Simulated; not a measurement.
# Os: stress in a strained cell

Os is deformed so: zz strain of +1 %. What stress and forces result, by LAPW, PAW and all-electron datasets made for the crystal?

Method: DFT PBE, scalar-relativistic.

## Step 1: The starting structure

The structure is hexagonal, space group P6_3/mmc (No. 194). Conventional cell: a = 2.734 Å, b = 2.734 Å, c = 4.320 Å, α = 90.00°, β = 90.00°, γ = 120.00°. Around Os (site symmetry -6m2) lie 12 Os at 2.68 to 2.73 Å.

Structure file:

```xyz
2
Lattice="2.7341 0.0000 0.0000 -1.3670 2.3678 0.0000 0.0000 0.0000 4.3197" Properties=species:S:1:pos:R:3 pbc="T T T"
Os    0.0000    1.5785    1.0799
Os    1.3670    0.7893    3.2398
```

Atoms are numbered in the order of the input: Os1, Os2.

## Step 2: The deformed structure

Space group P6_3/mmc before, P6_3/mmc after.

## Step 3: LAPW, all electrons

The input, input.yaml:

```yaml
crystal:
  lattice:
    - [2.7340999755, 0.0, 0.0]
    - [-1.3670499878, 2.3678000353, 0.0]
    - [0.0, 0.0, 4.362897]
  atoms:
    - { symbol: Os, position: [0.3333333333, 0.6666666667, 0.25] }
    - { symbol: Os, position: [0.6666666667, 0.3333333333, 0.75] }
kpoints:
  mp_grid: { grid: [15, 15, 9] }
  band_path:
    path:
      - [0.0, 0.0, 0.0]
      - [0.5, 0.0, 0.0]
      - [0.3333333333, 0.3333333333, 0.0]
      - [0.0, 0.0, 0.0]
      - [0.0, 0.0, 0.5]
      - [0.5, 0.0, 0.5]
      - [0.3333333333, 0.3333333333, 0.5]
      - [0.0, 0.0, 0.5]
      - [0.5, 0.0, 0.5]
    npoints: 5
scf:
  occupations: { method: fermi_dirac, width: 0.05 }
hamiltonian:
  xc: pbe
  pseudopotentials: { kind: all_electron, lapw: { basis_error: 0.0005 } }
output:
  forces: true
  stress: true
  eigenvalues: true
```

On the command line:

```console
$ dft run input.yaml --threads 1 --pin off --max-ram 3072MiB --backend cpu --events-out ev --progress --plain --runs-dir out
```

Standard output:

```text
LAPW: plane waves up to 9.062 Å⁻¹, error target 5.0e-4 eV per atom; small_component_spin mean_spin; Os in spheres of 1.346 Å, 46 of its electrons in bands, Dirac shells []
Engine: dft
Pseudopotentials: kind: all_electron
Pseudopotential: Os, LAPW, valence charge 46, Koelling and Harmon's equation, gaussian nucleus
Functional definition: PBE
  parameter kappa = 0.804
  parameter beta = 0.06672455060314922
  exchange = pbe_x(kappa = kappa, mu = beta*pi^2/3)
  correlation = pbe_c(beta = beta)
Crystal: 2 atoms, lattice volume = 28.245 Å³
Basis set: ecut = 312.8416718821666 eV, 349 PW (Γ), exchange–correlation at level 2
Bands: 56, of which v1, the nominal top of the filled ones, is band 46 counted from 1 (45 counted from 0)
Symmetry: 24 space group operations
Space group: P63/mmc (ITA 194), of the structure as read, at distance tolerance 3.0e-5 Å
k-points: 135 of 2025
Non-local potential: Os, projectors of the file, none
Initial density: superposition of atomic densities (chi_scale 0.1, normalization cell)
Initial wavefunctions: plane waves of lowest kinetic energy (no species holds an atomic orbital)
Functional: x = pbe(κ = 0.804, μ = 0.2195149727645171), c = pbe(β = 0.06672455060314922)
iter 1 solved again at ethr=1.01e-4 eV; its pass at ethr=1.00e-1 eV (dr2=9.28e-2 eV) is discarded
SCF iter   1: F=—  HF=-938852.136434 eV  |F-HF|=—  |Δ(HF+E_count)|=         —  Δρ=2.79e-2  dr2=9.31e-2  ethr=1.01e-4  ⟨swp⟩=3.0  Hψ=46746  notcnv=0
preconditioner: auto → Kerker (q_TF=auto, 3.322 Å⁻¹)  [metal: Δε(μ)=0.016 eV  Ē_g=43.731 eV  σ=0.050 eV  W_gap=0.08  n_scr=22 (ndim 8)  ℏωp=52.3 eV  f_vac=0.000  D(μ)=1.07/eV (n_scr^D=2)]
SCF iter   2: F=—  HF=-938851.841293 eV  |F-HF|=—  |Δ(HF+E_count)|=   2.95e-1  Δρ=1.17e-2  dr2=2.13e-2  ethr=1.01e-4  ⟨swp⟩=2.1  Hψ=23264  notcnv=0
SCF iter   3: F=—  HF=-938851.829850 eV  |F-HF|=—  |Δ(HF+E_count)|=   1.14e-2  Δρ=7.99e-3  dr2=1.14e-2  ethr=2.31e-5  ⟨swp⟩=2.0  Hψ=21937  notcnv=0
SCF iter   4: F=—  HF=-938851.828983 eV  |F-HF|=—  |Δ(HF+E_count)|=   8.67e-4  Δρ=4.40e-3  dr2=4.21e-3  ethr=1.24e-5  ⟨swp⟩=2.0  Hψ=21914  notcnv=0
iter 5 solved again at ethr=4.26e-7 eV; its pass at ethr=4.57e-6 eV (dr2=3.92e-4 eV) is discarded
SCF iter   5: F=—  HF=-938851.829307 eV  |F-HF|=—  |Δ(HF+E_count)|=   3.24e-4  Δρ=1.21e-3  dr2=3.91e-4  ethr=4.26e-7  ⟨swp⟩=2.0  Hψ=37259  notcnv=0
SCF iter   6: F=—  HF=-938851.829332 eV  |F-HF|=—  |Δ(HF+E_count)|=   2.54e-5  Δρ=2.62e-4  dr2=1.28e-5  ethr=4.25e-7  ⟨swp⟩=2.0  Hψ=21937  notcnv=0
SCF iter   7: F=—  HF=-938851.829333 eV  |F-HF|=—  |Δ(HF+E_count)|=   8.66e-7  Δρ=6.51e-5  dr2=1.15e-6  ethr=1.39e-8  ⟨swp⟩=2.0  Hψ=21937  notcnv=0
SCF iter   8: F=-938851.829333 eV  HF=-938851.829333 eV  |F-HF|=2.12e-8  |Δ(HF+E_count)|=   1.18e-7  Δρ=1.80e-5  dr2=8.96e-8  ethr=1.25e-9  ⟨swp⟩=2.0  Hψ=21937  notcnv=0
SCF 1 converged in 8 iterations: F = -938851.829333 eV  dr2 = 8.96e-8
NSCF: frozen V_eff on 41 k-points
SCF converged after 8 iterations
Free energy (F): -938851.829333 eV
Harris-Foulkes:  -938851.829333 eV  (|F-HF|=2.12e-8)
Internal energy: -938851.820772 eV  (E = F + TS)
E sigma→0 (E₀):  -938851.825052 eV
Entropy (-TS):   -0.008561 eV (-4.281 meV/atom)
Fermi energy:    32.364532 eV
--- Per-component energies (eV) ---
  E_band       = -10244.520648
  E_kinetic    = 1058627.231426
  E_xc         = -18518.429035
  E_electrostatic = -1978960.623163  (all electrons and nuclei)
  E_smearing   = -0.008561  (= −TS)
  E_closure    = 0.000000  (closes the sum)
  E_atoms      = -938829.822605  (free atoms, spherical and without spin; not in F)
  Σ components = -938851.829333   (vs F -938851.829333, Δ=0.00e0)
  Basis errors (estimates in eV, not in F): energy 1.2e-4 per atom: plane waves 1.0e-4 (5.2e-5 summed), levels above the bands 1.4e-139, relativity 3.9e-8, radial functions 1.6e-5, core shells 9.7e-9; eigenvalues (radial functions only) 1.9e-6; not estimated: angular momenta, meshes, grids; target (lapw.basis_error) 5.0e-4; muffin-tin radii Os 1.346 Å
--- Forces (eV/Å), atoms counted from 1 ---
  atom   1  Os    -0.00000000    -0.00000000    -0.00000000
  atom   2  Os     0.00000000     0.00000000     0.00000000
  max |Σ_I F_I| component: 5.55e-17 eV/Å
--- Stress (GPa, compression-positive) ---
        6.061200      -0.000000       0.000000
       -0.000000       6.061200      -0.000000
        0.000000      -0.000000       0.599409
  P = ⅓ Tr σ = 4.2406 GPa (42.406 kbar)
--- Band table (eV; the first three rows and the last of 135) ---
  k-point 0: bands = ["-433.6391", "-433.6391", "-433.6339", "-433.6339", "-433.6339", "-433.6339", "-235.1740", "-235.1740", "-235.1632", "-235.1632", "-235.1632", "-235.1632", "-235.1618", "-235.1618", "-235.1618", "-235.1618", "-54.2243", "-54.1175", "-14.7383", "-14.7294", "-14.7294", "-14.7287", "-14.7278", "-14.7270", "-14.7191", "-14.7191", "-14.7178", "-14.7178", "-14.7169", "-14.7169", "-14.7110", "-14.7100", "-14.2015", "-13.2922", "-13.2922", "-13.1299", "-13.1299", "-13.0940", "21.5114", "24.6470", "29.3739", "29.3739", "29.5003", "30.1774", "30.1774", "30.9266", "30.9266", "32.2713", "34.0518", "34.0518", "41.1692", "45.7177", "47.9652", "49.2408", "54.0557", "54.0557"]
  k-point 1: bands = ["-433.6391", "-433.6391", "-433.6339", "-433.6339", "-433.6339", "-433.6339", "-235.1740", "-235.1740", "-235.1632", "-235.1632", "-235.1632", "-235.1632", "-235.1618", "-235.1618", "-235.1618", "-235.1618", "-54.2211", "-54.1207", "-14.7381", "-14.7296", "-14.7296", "-14.7287", "-14.7286", "-14.7265", "-14.7199", "-14.7199", "-14.7184", "-14.7184", "-14.7151", "-14.7151", "-14.7109", "-14.7100", "-14.1698", "-13.2874", "-13.2874", "-13.1349", "-13.1349", "-13.1294", "21.6622", "24.6635", "29.2898", "29.2898", "29.4155", "30.0836", "30.0836", "31.1429", "31.1429", "31.7818", "34.0662", "34.0662", "41.8551", "45.3910", "48.6503", "48.7506", "52.5828", "52.5828"]
  k-point 2: bands = ["-433.6391", "-433.6391", "-433.6339", "-433.6339", "-433.6339", "-433.6339", "-235.1740", "-235.1740", "-235.1632", "-235.1632", "-235.1632", "-235.1632", "-235.1618", "-235.1618", "-235.1618", "-235.1618", "-54.2119", "-54.1301", "-14.7375", "-14.7302", "-14.7299", "-14.7299", "-14.7282", "-14.7262", "-14.7227", "-14.7227", "-14.7169", "-14.7169", "-14.7136", "-14.7136", "-14.7108", "-14.7101", "-14.0781", "-13.2734", "-13.2734", "-13.2305", "-13.1491", "-13.1491", "22.0975", "24.6784", "29.1523", "29.1523", "29.1916", "29.8473", "29.8473", "30.6959", "31.6618", "31.6618", "34.0502", "34.0502", "43.5502", "44.9943", "47.7370", "49.9930", "51.5768", "51.5768"]
  k-point 134: bands = ["-433.6391", "-433.6391", "-433.6339", "-433.6339", "-433.6339", "-433.6339", "-235.1740", "-235.1740", "-235.1632", "-235.1632", "-235.1632", "-235.1632", "-235.1618", "-235.1618", "-235.1618", "-235.1618", "-54.1058", "-54.1058", "-14.7295", "-14.7295", "-14.7289", "-14.7286", "-14.7286", "-14.7268", "-14.7268", "-14.7268", "-14.7170", "-14.7170", "-14.7161", "-14.7154", "-14.7154", "-14.7146", "-13.9691", "-13.9691", "-13.7615", "-13.7015", "-13.2972", "-13.2972", "26.6189", "26.6189", "27.2723", "27.6441", "28.9698", "28.9698", "30.8687", "31.2345", "34.0258", "34.0258", "40.3312", "40.3312", "41.9545", "41.9545", "43.1730", "44.0891", "51.7948", "51.7948"]
```

It took 37 s on 1 thread of Intel Xeon 6975P-C (Granite Rapids), shared host; peak memory 0.75 GiB.

Read from it: pressure 4.24 GPa; no gap.

## Step 4: PAW with frozen cores

The input, input.yaml:

```yaml
crystal:
  lattice:
    - [2.7340999755, 0.0, 0.0]
    - [-1.3670499878, 2.3678000353, 0.0]
    - [0.0, 0.0, 4.362897]
  atoms:
    - { symbol: Os, position: [0.3333333333, 0.6666666667, 0.25] }
    - { symbol: Os, position: [0.6666666667, 0.3333333333, 0.75] }
kpoints:
  mp_grid: { grid: [15, 15, 9] }
scf:
  occupations: { method: fermi_dirac, width: 0.05 }
hamiltonian:
  xc: pbe
  pseudopotentials: { kind: paw }
output:
  forces: true
  stress: true
  eigenvalues: true
  efg: { contact_densities: true }
  write_density: true
  write_potential: true
  elf: true
  volumetric_format: npy
```

On the command line:

```console
$ dft run input.yaml --threads 1 --pin off --max-ram 3072MiB --backend cpu --events-out ev --progress --plain --runs-dir out
```

Standard output:

```text
Os: output.efg is read without spin–orbit coupling, which moves field gradients at and beside such atoms by some per cent and up to a factor of two; PAW files take it under magnetization.noncollinear and magnetization.spin_orbit
[... 1 set-up line as earlier in the session ...]
Pseudopotentials: kind: paw
Pseudopotential: Os, paw, valence charge 16, recommended cutoff 420 eV (normal)
[... 5 set-up lines as earlier in the session ...]
Crystal: 2 atoms, lattice volume = 28.245 Å³
Basis set: ecut = 420 eV, 573 PW (Γ), exchange–correlation on 40×40×60 points (8 copies of the dense FFT grid, shifted against one another)
Bands: 20, of which v1, the nominal top of the filled ones, is band 16 counted from 1 (15 counted from 0)
[... 2 set-up lines as earlier in the session ...]
k-points: 135 of 2025
Non-local potential: Os, projectors of the file, l = 0: 3, l = 1: 2, l = 2: 2, l = 3: 1
PAW form: soft (Blöchl's): semilocal exchange-correlation on the pseudo side does not see the compensation charge
PAW one-centre angular grid: Os, 590 points (default); XC on 64 Gauss nodes
Initial density: superposition of atomic densities (neutral atoms: chi_scale 0, normalization atom), corrected by the library's trained network
Initial wavefunctions: pseudopotential atomic-orbital guess
[... 1 set-up line as earlier in the session ...]
SCF iter   1: F=—  HF=-22769.092073 eV  |F-HF|=—  |Δ(HF+E_count)|=         —  Δρ=9.10e-3  dr2=8.01e-3  ethr=1.77e-3  ⟨swp⟩=4.9  Hψ=10583  notcnv=0
preconditioner: auto → none  [metal: Δε(μ)=0.028 eV  Ē_g=6.784 eV  σ=0.050 eV  W_gap=0.14  n_scr=8 (ndim 8)  ℏωp=27.9 eV  f_vac=0.000  D(μ)=1.00/eV (n_scr^D=2)  sad-step TF]
SCF iter   2: F=—  HF=-22769.095371 eV  |F-HF|=—  |Δ(HF+E_count)|=   3.30e-3  Δρ=5.34e-3  dr2=2.71e-3  ethr=2.50e-5  ⟨swp⟩=2.1  Hψ=4631  notcnv=0
SCF iter   3: F=—  HF=-22769.096929 eV  |F-HF|=—  |Δ(HF+E_count)|=   1.56e-3  Δρ=2.45e-4  dr2=9.34e-6  ethr=8.47e-6  ⟨swp⟩=2.0  Hψ=3783  notcnv=0
SCF iter   4: F=—  HF=-22769.096956 eV  |F-HF|=—  |Δ(HF+E_count)|=   2.69e-5  Δρ=5.17e-5  dr2=3.18e-7  ethr=2.92e-8  ⟨swp⟩=2.1  Hψ=3877  notcnv=0
iter 5 did not close the SCF: its close was put off for the readings that it lacked (scf_convergence_deferred on its scf_iter line)
SCF iter   5: F=-22769.096956 eV  HF=-22769.096956 eV  |F-HF|=1.00e-9  |Δ(HF+E_count)|=   7.81e-8  Δρ=5.35e-6  dr2=4.36e-9  ethr=9.95e-10  ⟨swp⟩=2.0  Hψ=3863  notcnv=0
SCF iter   6: F=-22769.096956 eV  HF=-22769.096956 eV  |F-HF|=1.06e-10  |Δ(HF+E_count)|=  3.31e-10  Δρ=1.19e-6  dr2=2.03e-10  ethr=1.36e-11  ⟨swp⟩=5.0  Hψ=14105  notcnv=0
SCF 1 converged in 6 iterations: F = -22769.096956 eV  dr2 = 2.03e-10
SCF converged after 6 iterations
Free energy (F): -22769.096956 eV
Harris-Foulkes:  -22769.096956 eV  (|F-HF|=1.06e-10)
Internal energy: -22769.088402 eV  (E = F + TS)
E sigma→0 (E₀):  -22769.092679 eV
Entropy (-TS):   -0.008554 eV (-4.277 meV/atom)
Fermi energy:    25.713957 eV
--- Per-component energies (eV) ---
  E_band       = -138.113578
  E_kinetic    = 1123.996302
  E_local      = -1584.443881  (includes V_loc(G=0)·N_el)
  E_nonlocal   = -3.914362
  E_hartree    = 656.856043
  E_xc         = -533.740707
  E_vxc        = -568.571805  (∫ρ·V_xc dr)
  E_paw        = -18023.544844  (= ΣΔE_a)
  E_vpaw       = -418.891594  (= ΣTr[D̂ρ^β])
  E_aug_tail   = -0.000183  (compensation charges beyond the density's cutoff)
  E_ewald      = -4404.296771
  E_smearing   = -0.008554  (= −TS)
  E_closure    = 0.000000  (closes the sum)
  Σ components = -22769.096956   (vs F -22769.096956, Δ=0.00e0)
--- Forces (eV/Å), atoms counted from 1 ---
  atom   1  Os    -0.00000000    -0.00000000    -0.00000000
  atom   2  Os     0.00000000     0.00000000     0.00000000
  max |Σ_I F_I| component: 1.85e-17 eV/Å
--- Stress (GPa, compression-positive) ---
        6.066491      -0.000000       0.000000
       -0.000000       6.066491      -0.000000
        0.000000      -0.000000       0.610410
  P = ⅓ Tr σ = 4.2478 GPa (42.478 kbar)
--- PAW observables at the nuclei: V_zz in 10²¹ V/m², potentials from the cell's mean, atoms counted from 1 ---
  atom   1  Os V_zz =    -4.206124   η = 0.0000   by run symmetry: allowed
            electrostatic potential = -15469.674921 V   contact ρ = 10311552.522631 e/Å³
  atom   2  Os V_zz =    -4.206124   η = 0.0000   by run symmetry: allowed
            electrostatic potential = -15469.674921 V   contact ρ = 10311552.522631 e/Å³
--- Band table (eV; the first three rows and the last of 135) ---
  k-point 0: bands = ["-60.8645", "-60.7575", "-20.8486", "-19.9394", "-19.9394", "-19.7754", "-19.7754", "-19.7405", "14.8530", "17.9938", "22.7220", "22.7220", "22.8478", "23.5257", "23.5257", "24.2750", "24.2750", "25.6194", "27.4020", "27.4020"]
  k-point 1: bands = ["-60.8613", "-60.7607", "-20.8170", "-19.9345", "-19.9345", "-19.7804", "-19.7804", "-19.7758", "15.0041", "18.0102", "22.6378", "22.6378", "22.7630", "23.4319", "23.4319", "24.4914", "24.4914", "25.1301", "27.4163", "27.4163"]
  k-point 2: bands = ["-60.8521", "-60.7701", "-20.7254", "-19.9204", "-19.9204", "-19.8771", "-19.7947", "-19.7947", "15.4402", "18.0250", "22.5000", "22.5000", "22.5393", "23.1955", "23.1955", "24.0446", "25.0106", "25.0106", "27.3999", "27.3999"]
  k-point 134: bands = ["-60.7457", "-60.7457", "-20.6167", "-20.6167", "-20.4073", "-20.3476", "-19.9450", "-19.9450", "19.9669", "19.9669", "20.6211", "20.9930", "22.3187", "22.3187", "24.2182", "24.5842", "27.3757", "27.3757", "33.6752", "33.6752"]
```

Run time: 3.1 s. Hardware: 1 thread of Intel Xeon 6975P-C (Granite Rapids), shared host; peak memory 0.44 GiB.

In short: pressure 4.25 GPa; no gap; Vzz Os1 -4.21 (η = 0.00) (10²¹ V/m²).

Density in a lattice plane of the grid's cell (edges 2.73 and 4.36 Å, at 0.333 of the third edge), which holds Os.

Ten even steps from ' ' (0.33 e/Å³) to '@' (7.91 e/Å³):
```
                  ........      
              ..::----==--::..  
            ..::==**####**++--..
            ..==**%%@@@@@@##++::
..          ::==##@@@@@@@@%%++::
            ..==**%%@@@@@@##++::
            ..::==**####**++--..
              ..::----==--::..  
                  ........      
                                
                                
                                
    ....                        
  ..........                    
....::::....                    
  ..........                    
    ....                        
                                
                                
                                
```
Columns run along the first of these edges and rows up along the second, over one cell in 16 and 20 even steps from the bottom left corner. Atoms in the plane (fractional): Os at (0.67, 0.75).

ELF in the same plane.

Ten even steps from ' ' (0.24) to '@' (0.69):
```
..::::::::........::::::::......
  ..::::......::++########++--..
  ..::::....::**@@@@@@@@@@@@##--
::..::::....==%%@@%%**++##@@%%**
::..::::..::++%%@@##--::++%%@@**
::..::::....==%%@@%%**++##@@%%**
  ..::::....::**@@@@@@@@@@@@##--
  ..::::......::++########++--..
..::::::::........::::::::......
::::......::::::..          ..::
..        ..::::::::....::::::::
            ..::::::::::::::::..
....::::::........::::::::....  
::--======::..    ..........    
::==++++==--..    ..........    
::--======::..    ..........    
....::::::........::::::::....  
            ..::::::::::::::::..
..        ..::::::::....::::::::
::::......::::::..          ..::
```
Columns run along the first of these edges and rows up along the second, over one cell in 16 and 20 even steps from the bottom left corner. Atoms in the plane (fractional): Os at (0.67, 0.75).

Both are smooth fields of the valence electrons: close to the nuclei they are not physical.

(Part 1 of 2 ends here.)
